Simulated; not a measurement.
# YSi: single points about a listed cell

A set of self-consistent runs on YSi under further strains and shifts, swapped elements, distortions that keep the symmetry, other functionals, to map its energy surface near the listed cell.

Computed with an electronic-structure code (DFT PBE, scalar-relativistic, plane waves, PAW, unless a step's input says otherwise).

### Step 1. The structure to begin with

Symmetry: Cmcm, No. 63, orthorhombic system. Conventional cell: a = 4.287 Å, b = 10.568 Å, c = 3.834 Å, α = 90.00°, β = 90.00°, γ = 90.00°. Y (site symmetry m2m) has 7 Si at 2.96 to 3.13 Å as nearest neighbours. Si (site symmetry m2m) has 2 Si at 2.49 Å and 7 Y at 2.96 to 3.13 Å as nearest neighbours.

Structure file:

```xyz
4
Lattice="2.1433 -5.2838 0.0000 2.1433 5.2838 0.0000 0.0000 0.0000 3.8337" Properties=species:S:1:pos:R:3 pbc="T T T"
Y     2.1433    3.7977    0.9584
Y     2.1433   -3.7977    2.8752
Si    2.1433    0.7981    0.9584
Si    2.1433   -0.7981    2.8752
```

The structure comes from the Materials Project (structure only).

### Step 2. A distortion that keeps the symmetry

Against the listed cell: strain xx, yy, zz, yz, xz, xy = -0.9, -4.8, -2.7, +0.0, +0.0, +0.0 %; atoms moved by 0.15 Å root mean square, at most 0.20 Å.

Input file input.yaml:

```yaml
crystal:
  lattice:
    - [2.1231734374, -5.0293072807, 0.0]
    - [2.1231734374, 5.0293072807, 0.0]
    - [0.0, 0.0, 3.7304146125]
  atoms:
    - { symbol: "Y", position: [0.1336925042, 0.8663074958, 0.25] }
    - { symbol: "Y", position: [0.8663074958, 0.1336925042, 0.75] }
    - { symbol: Si, position: [0.405638302, 0.594361698, 0.25] }
    - { symbol: Si, position: [0.594361698, 0.405638302, 0.75] }
basis:
  ecutwfc: 420
kpoints:
  mp_grid: { grid: [10, 10, 12] }
hamiltonian:
  xc: pbe
scf:
  occupations: { method: gaussian, width: 0.1 }
output:
  forces: true
  stress: true
  eigenvalues: true
```

Command:

```sh
$ dft run input.yaml --threads 1 --pin off --max-ram 1331MiB --backend cpu --events-out ev --progress --plain --runs-dir out
```

What it wrote (excerpt; [...] marks lines left out):

```text
Warning: RAYON_NUM_THREADS=1 ignored (pool sized by the plan → 1); use --threads N
[...]
Pseudopotentials: kind: paw
Pseudopotential: Y, paw, valence charge 11, recommended cutoff 420 eV (normal), Y.paw
Pseudopotential: Si, paw, valence charge 4, recommended cutoff 420 eV (normal), Si.paw
Functional definition: PBE
[...]
Crystal: 4 atoms, lattice volume = 79.667 Å³
Basis set: ecut = 420 eV, 1527 PW (Γ), exchange–correlation on 80×80×50 points (8 copies of the dense FFT grid, shifted against one another)
Bands: 19, of which v1, the nominal top of the filled ones, is band 15 counted from 1 (14 counted from 0)
Symmetry: 8 space group operations
Space group: Cmcm (ITA 63), of the structure as read, at distance tolerance 4.3e-5 Å
k-points: 217 of 1200
[...]
SCF iter   1: F=—  HF=-8971.820989 eV  |F-HF|=—  |Δ(HF+E_count)|=         —  Δρ=2.40e-3  dr2=5.61e-3  ethr=1.77e-3  ⟨swp⟩=5.5  Hψ=21031  notcnv=0
[...]
SCF iter   6: F=-8971.819392 eV  HF=-8971.819392 eV  |F-HF|=5.46e-11  |Δ(HF+E_count)|=  6.11e-10  Δρ=1.96e-6  dr2=2.49e-9  ethr=2.44e-10  ⟨swp⟩=2.7  Hψ=14977  notcnv=0
[...]
SCF converged after 6 iterations
Free energy (F): -8971.819392 eV
[...]
E sigma→0 (E₀):  -8971.815127 eV
Entropy (-TS):   -0.008531 eV (-2.133 meV/atom)
Fermi energy:    11.345358 eV
[...]
--- Forces (eV/Å), atoms counted from 1 ---
  atom   1  Y      0.00000000    -0.09675245     0.00000000
  atom   2  Y      0.00000000     0.09675245     0.00000000
  atom   3  Si     0.00000000    -1.89521570     0.00000000
  atom   4  Si     0.00000000     1.89521570     0.00000000
[...]
--- Stress (GPa, compression-positive) ---
        7.960791       0.000000       0.000000
        0.000000      13.189790       0.000000
        0.000000       0.000000       9.917115
  P = ⅓ Tr σ = 10.3559 GPa (103.559 kbar)
--- Band table (eV; the first three rows and the last of 217) ---
  k-point 0: bands = ["-30.3932", "-30.2864", "-10.8428", "-10.4796", "-10.4650", "-10.4382", "-10.1943", "-10.1842", "1.3086", "5.0917", "8.7186", "9.5045", "10.2622", "10.8899", "11.5875", "11.8347", "12.8517", "14.0239", "14.1680"]
[...]
```

Wall time 21 s (1 thread of an Arm CPU, shared host); peak memory 0.52 GiB.

### Step 3. Changed: ecutrho_ratio 12, basis.precision f64, lower_state_search standard, eigensolver.kind davidson

input.yaml, as its differences from that of step 2:

```diff
@@ -12,2 +12,4 @@
   ecutwfc: 420
+  ecutrho_ratio: 12
+  precision: f64
 kpoints:
@@ -18,5 +20,7 @@
   occupations: { method: gaussian, width: 0.1 }
+  lower_state_search: standard
+  eigensolver: { kind: davidson }
 output:
   forces: true
+  eigenvalues: true
   stress: true
-  eigenvalues: true
```

Command:

```sh
$ dft run input.yaml --threads 1 --pin off --max-ram 1331MiB --backend cpu --events-out ev --progress --plain --runs-dir out
```

What it wrote (excerpt; [...] marks lines left out):

```text
Warning: RAYON_NUM_THREADS=1 ignored (pool sized by the plan → 1); use --threads N
[...]
Pseudopotentials: kind: paw
Pseudopotential: Y, paw, valence charge 11, recommended cutoff 420 eV (normal), Y.paw
Pseudopotential: Si, paw, valence charge 4, recommended cutoff 420 eV (normal), Si.paw
Functional definition: PBE
[...]
Crystal: 4 atoms, lattice volume = 79.667 Å³
Basis set: ecut = 420 eV, 1527 PW (Γ), exchange–correlation on 128×128×90 points (8 copies of the dense FFT grid, shifted against one another)
Bands: 19, of which v1, the nominal top of the filled ones, is band 15 counted from 1 (14 counted from 0)
Symmetry: 8 space group operations
Space group: Cmcm (ITA 63), of the structure as read, at distance tolerance 4.3e-5 Å
k-points: 217 of 1200
[...]
SCF iter   1: F=—  HF=-8971.819159 eV  |F-HF|=—  |Δ(HF+E_count)|=         —  Δρ=2.38e-3  dr2=5.55e-3  ethr=1.77e-3  ⟨swp⟩=7.4  Hψ=18664  notcnv=0
[...]
SCF converged after 6 iterations
Free energy (F): -8971.819391 eV
[...]
E sigma→0 (E₀):  -8971.815126 eV
Entropy (-TS):   -0.008531 eV (-2.133 meV/atom)
Fermi energy:    11.345398 eV
[...]
--- Forces (eV/Å), atoms counted from 1 ---
  atom   1  Y      0.00000000    -0.09669936     0.00000000
  atom   2  Y      0.00000000     0.09669936     0.00000000
  atom   3  Si     0.00000000    -1.89526939     0.00000000
  atom   4  Si     0.00000000     1.89526939     0.00000000
[...]
--- Stress (GPa, compression-positive) ---
        7.960859       0.000000       0.000000
        0.000000      13.189994       0.000000
        0.000000       0.000000       9.917073
  P = ⅓ Tr σ = 10.3560 GPa (103.560 kbar)
--- Band table (eV; the first three rows and the last of 217) ---
  k-point 0: bands = ["-30.3929", "-30.2862", "-10.8426", "-10.4794", "-10.4648", "-10.4380", "-10.1941", "-10.1840", "1.3086", "5.0917", "8.7185", "9.5045", "10.2622", "10.8898", "11.5875", "11.8347", "12.8518", "14.0240", "14.1681"]
[...]
```

Run time: 31 s. Hardware: 1 thread of an Arm CPU, shared host; peak memory 0.61 GiB.

| run | ending | energy change | pressure (GPa) | gap (eV) | force (eV/Å) | cycles | time |
| --- | --- | --- | --- | --- | --- | --- | --- |
| step 2 | converged | 0 | 10.4 | 0.00 | 1.90 | 6 | 21 s |
| variant | converged | 0.0 meV/atom | 10.4 | 0.00 | 1.90 | 6 | 31 s |

Changing the numerical grids, arithmetic precision, search for lower states and solver leaves the energy as it was (0.0 meV/atom). Cost: 31 s against 21 s.

### Step 4. A distortion of lower symmetry

The change: strain xx, yy, zz, yz, xz, xy = -4.1, -4.3, -2.7, +1.0, +0.0, +0.0 %; atoms moved by 0.10 Å root mean square, at most 0.12 Å.

Input file input.yaml:

```yaml
crystal:
  lattice:
    - [2.0548450648, -5.0557261499, -0.0507770665]
    - [2.0548450648, 5.0557261499, 0.0507770665]
    - [0.0, 0.036841424, 3.7293411891]
  atoms:
    - { symbol: "Y", position: [0.1642785791, 0.8677903748, 0.23540239] }
    - { symbol: "Y", position: [0.8677903748, 0.1642785791, 0.76459761] }
    - { symbol: Si, position: [0.4056029751, 0.562328071, 0.2483112413] }
    - { symbol: Si, position: [0.562328071, 0.4056029751, 0.7516887587] }
basis:
  ecutwfc: 420
kpoints:
  mp_grid: { grid: [10, 10, 10] }
hamiltonian:
  xc: pbe
scf:
  occupations: { method: gaussian, width: 0.1 }
output:
  forces: true
  stress: true
  eigenvalues: true
```

Command:

```sh
$ dft run input.yaml --threads 1 --pin off --max-ram 1331MiB --backend cpu --events-out ev --progress --plain --runs-dir out
```

What it wrote (excerpt; [...] marks lines left out):

```text
Warning: RAYON_NUM_THREADS=1 ignored (pool sized by the plan → 1); use --threads N
[...]
Pseudopotentials: kind: paw
Pseudopotential: Y, paw, valence charge 11, recommended cutoff 420 eV (normal), Y.paw
Pseudopotential: Si, paw, valence charge 4, recommended cutoff 420 eV (normal), Si.paw
Functional definition: PBE
[...]
Crystal: 4 atoms, lattice volume = 77.479 Å³
Basis set: ecut = 420 eV, 1503 PW (Γ), exchange–correlation on 80×80×50 points (8 copies of the dense FFT grid, shifted against one another)
Bands: 19, of which v1, the nominal top of the filled ones, is band 15 counted from 1 (14 counted from 0)
Symmetry: 2 space group operations
Space group: C2 (ITA 5), of the structure as read, at distance tolerance 4.3e-5 Å
k-points: 282 of 1000 (time reversal used)
[...]
SCF converged after 6 iterations
Free energy (F): -8971.790902 eV
[...]
E sigma→0 (E₀):  -8971.786301 eV
Entropy (-TS):   -0.009202 eV (-2.301 meV/atom)
Fermi energy:    11.829716 eV
[...]
--- Forces (eV/Å), atoms counted from 1 ---
  atom   1  Y     -1.05726320     0.95653578     0.73569713
  atom   2  Y     -1.05726320    -0.95653578    -0.73569713
  atom   3  Si     1.05726612    -0.68287987     0.25748415
  atom   4  Si     1.05726612     0.68287987    -0.25748415
[...]
--- Stress (GPa, compression-positive) ---
       13.179348      -0.000000       0.000000
       -0.000000      16.147387      -2.530976
        0.000000      -2.530976      11.820470
  P = ⅓ Tr σ = 13.7157 GPa (137.157 kbar)
--- Band table (eV; the first three rows and the last of 282) ---
  k-point 0: bands = ["-29.9064", "-29.7994", "-10.3033", "-10.0853", "-9.9797", "-9.8820", "-9.7674", "-9.7045", "1.2006", "5.7336", "9.1828", "9.5924", "10.2986", "10.3455", "12.3384", "12.8615", "13.7739", "14.1540", "14.9122"]
[...]
```

It took 42 s on 1 thread of an Arm CPU, shared host; peak memory 0.59 GiB.

Sizes of the forces (eV/Å): Y1 1.60, Y2 1.60, Si3 1.28, Si4 1.28.

### Step 5. One element swapped, cell strained: Y → Sc, first probe

The change: Sc takes all sites of Y, and lengths are scaled by 0.960 as a first guess of the size; strain xx, yy, zz, yz, xz, xy = -3.7, -0.6, -3.5, +0.0, +0.0, +0.0 %; atoms moved by 0.25 Å root mean square, at most 0.31 Å.

Input file input.yaml:

```yaml
crystal:
  lattice:
    - [1.9809293752, -5.0425340938, 0.0]
    - [1.9809293752, 5.0425340938, 0.0]
    - [0.0, 0.0, 3.5531674231]
  atoms:
    - { symbol: Sc, position: [0.1109168668, 0.8890831332, 0.25] }
    - { symbol: Sc, position: [0.8890831332, 0.1109168668, 0.75] }
    - { symbol: Si, position: [0.4090943736, 0.5909056264, 0.25] }
    - { symbol: Si, position: [0.5909056264, 0.4090943736, 0.75] }
basis:
  ecutwfc: 420
kpoints:
  mp_grid: { grid: [6, 6, 6] }
hamiltonian:
  xc: pbe
scf:
  occupations: { method: gaussian, width: 0.1 }
output:
  forces: true
  stress: true
  eigenvalues: true
```

Command:

```sh
$ dft run input.yaml --threads 1 --pin off --max-ram 1331MiB --backend cpu --events-out ev --progress --plain --runs-dir out
```

What it wrote (excerpt; [...] marks lines left out):

```text
Warning: RAYON_NUM_THREADS=1 ignored (pool sized by the plan → 1); use --threads N
[...]
Pseudopotentials: kind: paw
Pseudopotential: Sc, paw, valence charge 11, recommended cutoff 420 eV (normal), Sc.paw
Pseudopotential: Si, paw, valence charge 4, recommended cutoff 420 eV (normal), Si.paw
Functional definition: PBE
[...]
Crystal: 4 atoms, lattice volume = 70.984 Å³
Basis set: ecut = 420 eV, 1377 PW (Γ), exchange–correlation on 80×80×48 points (8 copies of the dense FFT grid, shifted against one another)
Bands: 19, of which v1, the nominal top of the filled ones, is band 15 counted from 1 (14 counted from 0)
Symmetry: 8 space group operations
Space group: Cmcm (ITA 63), of the structure as read, at distance tolerance 4.1e-5 Å
k-points: 52 of 216
[...]
SCF iter   1: F=—  HF=-5545.747639 eV  |F-HF|=—  |Δ(HF+E_count)|=         —  Δρ=2.59e-3  dr2=5.21e-3  ethr=1.77e-3  ⟨swp⟩=5.3  Hψ=4944  notcnv=0
[...]
SCF converged after 6 iterations
Free energy (F): -5545.747052 eV
[...]
E sigma→0 (E₀):  -5545.740340 eV
Entropy (-TS):   -0.013424 eV (-3.356 meV/atom)
Fermi energy:    10.546245 eV
[...]
--- Forces (eV/Å), atoms counted from 1 ---
  atom   1  Sc     0.00000000    -2.70163751    -0.00000000
  atom   2  Sc     0.00000000     2.70163751     0.00000000
  atom   3  Si     0.00000000    -0.32058146    -0.00000000
  atom   4  Si     0.00000000     0.32058146     0.00000000
[...]
--- Stress (GPa, compression-positive) ---
        9.744459      -0.000000      -0.000000
       -0.000000       1.998795       0.000000
       -0.000000       0.000000      10.963756
  P = ⅓ Tr σ = 7.5690 GPa (75.690 kbar)
--- Band table (eV; the first three rows and the last of 52) ---
  k-point 0: bands = ["-38.4024", "-38.2994", "-17.3023", "-17.1079", "-17.0834", "-16.9955", "-16.8681", "-16.8494", "-0.1970", "4.3960", "7.1414", "8.6284", "9.5101", "9.8058", "10.2953", "10.9382", "11.8903", "11.9836", "12.9381"]
[...]
```

It took 4.6 s on 1 thread of an Arm CPU, shared host; peak memory 0.36 GiB.

### Step 6. Substitution of an element, cell strained: Y → Sc

input.yaml, as its differences from that of step 5:

```diff
@@ -13,3 +13,3 @@
 kpoints:
-  mp_grid: { grid: [6, 6, 6] }
+  mp_grid: { grid: [12, 12, 12] }
 hamiltonian:
@@ -22 +22,2 @@
   eigenvalues: true
+  populations: true
```

Command:

```sh
$ dft run input.yaml --threads 1 --pin off --max-ram 1331MiB --backend cpu --events-out ev --progress --plain --runs-dir out
```

What it wrote (excerpt; [...] marks lines left out):

```text
Warning: RAYON_NUM_THREADS=1 ignored (pool sized by the plan → 1); use --threads N
[...]
Pseudopotentials: kind: paw
Pseudopotential: Sc, paw, valence charge 11, recommended cutoff 420 eV (normal), Sc.paw
Pseudopotential: Si, paw, valence charge 4, recommended cutoff 420 eV (normal), Si.paw
Functional definition: PBE
[...]
Crystal: 4 atoms, lattice volume = 70.984 Å³
Basis set: ecut = 420 eV, 1377 PW (Γ), exchange–correlation on 80×80×48 points (8 copies of the dense FFT grid, shifted against one another)
Bands: 19, of which v1, the nominal top of the filled ones, is band 15 counted from 1 (14 counted from 0)
Symmetry: 8 space group operations
Space group: Cmcm (ITA 63), of the structure as read, at distance tolerance 4.1e-5 Å
k-points: 301 of 1728
[...]
SCF iter   1: F=—  HF=-5545.764746 eV  |F-HF|=—  |Δ(HF+E_count)|=         —  Δρ=2.73e-3  dr2=5.77e-3  ethr=1.77e-3  ⟨swp⟩=5.3  Hψ=28391  notcnv=0
[...]
Entropy (-TS):   -0.010509 eV (-2.627 meV/atom)
Fermi energy:    10.542598 eV
[...]
--- Forces (eV/Å), atoms counted from 1 ---
  atom   1  Sc     0.00000000    -2.72080062    -0.00000000
  atom   2  Sc     0.00000000     2.72080062     0.00000000
  atom   3  Si     0.00000000    -0.32817568    -0.00000000
  atom   4  Si     0.00000000     0.32817568     0.00000000
[...]
--- Stress (GPa, compression-positive) ---
        9.780260       0.000000      -0.000000
        0.000000       2.131955       0.000000
       -0.000000       0.000000      10.688458
  P = ⅓ Tr σ = 7.5336 GPa (75.336 kbar)
--- Band table (eV; the first three rows and the last of 301) ---
  k-point 0: bands = ["-38.4098", "-38.3069", "-17.3082", "-17.1152", "-17.0905", "-17.0027", "-16.8755", "-16.8556", "-0.1975", "4.3951", "7.1409", "8.6266", "9.5080", "9.8048", "10.2930", "10.9363", "11.8877", "11.9795", "12.9335"]
[...]
--- Löwdin populations: 4 sites ---
  site symbol       q [e]
     0     Sc     10.5035
     1     Sc     10.5035
     2     Si      4.3920
     3     Si      4.3920
  spilling = 0.006965 (of n_electrons = 30.000000)
```

Run time: 31 s. Hardware: 1 thread of an Arm CPU, shared host; peak memory 0.57 GiB.

Per atom:

```csv
atom,Löwdin electrons
Sc1,10.50
Sc2,10.50
Si3,4.39
Si4,4.39
```

The Löwdin counts miss 0.21 of the 30 electrons, which the atomic orbitals do not span, so they are no charges.

### Step 7. A change within the space group

The change: strain xx, yy, zz, yz, xz, xy = +5.9, +3.6, +2.3, +0.0, +0.0, +0.0 %; atoms moved by 0.06 Å root mean square, at most 0.08 Å.

Input file input.yaml:

```yaml
crystal:
  lattice:
    - [2.2705895437, -5.4747294145, 0.0]
    - [2.2705895437, 5.4747294145, 0.0]
    - [0.0, 0.0, 3.9204488878]
  atoms:
    - { symbol: "Y", position: [0.1398256773, 0.8601743227, 0.25] }
    - { symbol: "Y", position: [0.8601743227, 0.1398256773, 0.75] }
    - { symbol: Si, position: [0.4164867217, 0.5835132783, 0.25] }
    - { symbol: Si, position: [0.5835132783, 0.4164867217, 0.75] }
basis:
  ecutwfc: 420
kpoints:
  mp_grid: { grid: [10, 10, 12] }
hamiltonian:
  xc: pbe
scf:
  occupations: { method: gaussian, width: 0.1 }
output:
  forces: true
  stress: true
  eigenvalues: true
  write_density: true
  write_potential: true
  elf: true
  volumetric_format: npy
```

Command:

```sh
$ dft run input.yaml --threads 1 --pin off --max-ram 1331MiB --backend cpu --events-out ev --progress --plain --runs-dir out
```

What it wrote (excerpt; [...] marks lines left out):

```text
Warning: RAYON_NUM_THREADS=1 ignored (pool sized by the plan → 1); use --threads N
[...]
Pseudopotentials: kind: paw
Pseudopotential: Y, paw, valence charge 11, recommended cutoff 420 eV (normal), Y.paw
Pseudopotential: Si, paw, valence charge 4, recommended cutoff 420 eV (normal), Si.paw
Functional definition: PBE
[...]
Crystal: 4 atoms, lattice volume = 97.469 Å³
Basis set: ecut = 420 eV, 1889 PW (Γ), exchange–correlation on 80×80×54 points (8 copies of the dense FFT grid, shifted against one another)
Bands: 19, of which v1, the nominal top of the filled ones, is band 15 counted from 1 (14 counted from 0)
Symmetry: 8 space group operations
Space group: Cmcm (ITA 63), of the structure as read, at distance tolerance 4.6e-5 Å
k-points: 217 of 1200
[...]
SCF iter   1: F=—  HF=-8972.038514 eV  |F-HF|=—  |Δ(HF+E_count)|=         —  Δρ=1.78e-3  dr2=2.99e-3  ethr=1.77e-3  ⟨swp⟩=5.6  Hψ=20712  notcnv=0
[...]
SCF converged after 6 iterations
Free energy (F): -8972.037738 eV
[...]
E sigma→0 (E₀):  -8972.031331 eV
Entropy (-TS):   -0.012813 eV (-3.203 meV/atom)
Fermi energy:    9.146874 eV
[...]
--- Forces (eV/Å), atoms counted from 1 ---
  atom   1  Y      0.00000000     0.17016815     0.00000000
  atom   2  Y      0.00000000    -0.17016815    -0.00000000
  atom   3  Si     0.00000000    -0.60548861    -0.00000000
  atom   4  Si     0.00000000     0.60548861     0.00000000
[...]
--- Stress (GPa, compression-positive) ---
       -9.752078      -0.000000      -0.000000
       -0.000000      -8.200187      -0.000000
       -0.000000      -0.000000      -6.150965
  P = ⅓ Tr σ = -8.0344 GPa (-80.344 kbar)
--- Band table (eV; the first three rows and the last of 217) ---
  k-point 0: bands = ["-33.5309", "-33.4949", "-13.6774", "-13.5419", "-13.4899", "-13.4864", "-13.3971", "-13.3717", "-0.5685", "3.1496", "6.3555", "7.0006", "8.1423", "8.2737", "9.2772", "9.4368", "10.7466", "11.4879", "11.6007"]
[...]
```

Run time: 32 s. Hardware: 1 thread of an Arm CPU, shared host; peak memory 0.56 GiB.

Axes a, b and c in the maps are those of this run's conventional cell (a, b, c = 4.541, 10.949, 3.920 Å).

Density in a lattice plane of the grid's cell (edges 10.95 and 3.92 Å, at 0.000 of the third edge), which holds Y and Si.

Ten even steps from '0' (0.05 e/Å³) to '9' (3.56 e/Å³):
```
003872000000000000000000
017994000000000000000000
003872000000000000000000
000110000000000000001100
000000000000000000027830
000000000000000000049971
000000000000000000027830
000110000000000000001100
```
Columns run along the first of these edges and rows up along the second, over one cell in 24 and 8 even steps from the bottom left corner. Atoms in the plane (fractional): Y at (0.86, 0.25), Y at (0.14, 0.75), Si at (0.58, 0.25), Si at (0.42, 0.75).

ELF in the same plane.

Ten even steps from ' ' (0.08) to '@' (0.85):
```
  ..@@@@@@##  ++@@##--++##++====++++--        ..
  --@@==##@@  ++@@==++::**==..::--====::..::----
  ..@@@@@@##  ++@@##--++##++====++++--        ..
    ..++==    ++%%%%##%%%%%%##%%%%++    ==++..  
  ..        --++++====++##++--##@@++  ##@@@@@@..
  ----::..::====--::..==**::++==@@++  @@##==@@--
  ..        --++++====++##++--##@@++  ##@@@@@@..
    ..++==    ++%%%%##%%%%%%##%%%%++    ==++..  
```
Columns run along the first of these edges and rows up along the second, over one cell in 24 and 8 even steps from the bottom left corner. Atoms in the plane (fractional): Y at (0.86, 0.25), Y at (0.14, 0.75), Si at (0.58, 0.25), Si at (0.42, 0.75).

Both are smooth fields of the valence electrons: close to the nuclei they are not physical.

Outside the cores ELF peaks at 0.86 beside Si, off the lines to its neighbours, 1.0 Å from Si; 0.76 on the Si–Si line, 1.1 Å from Si; 0.46 between the atoms, 2.4 Å from Y.

(Continued in part 2 of 2.)
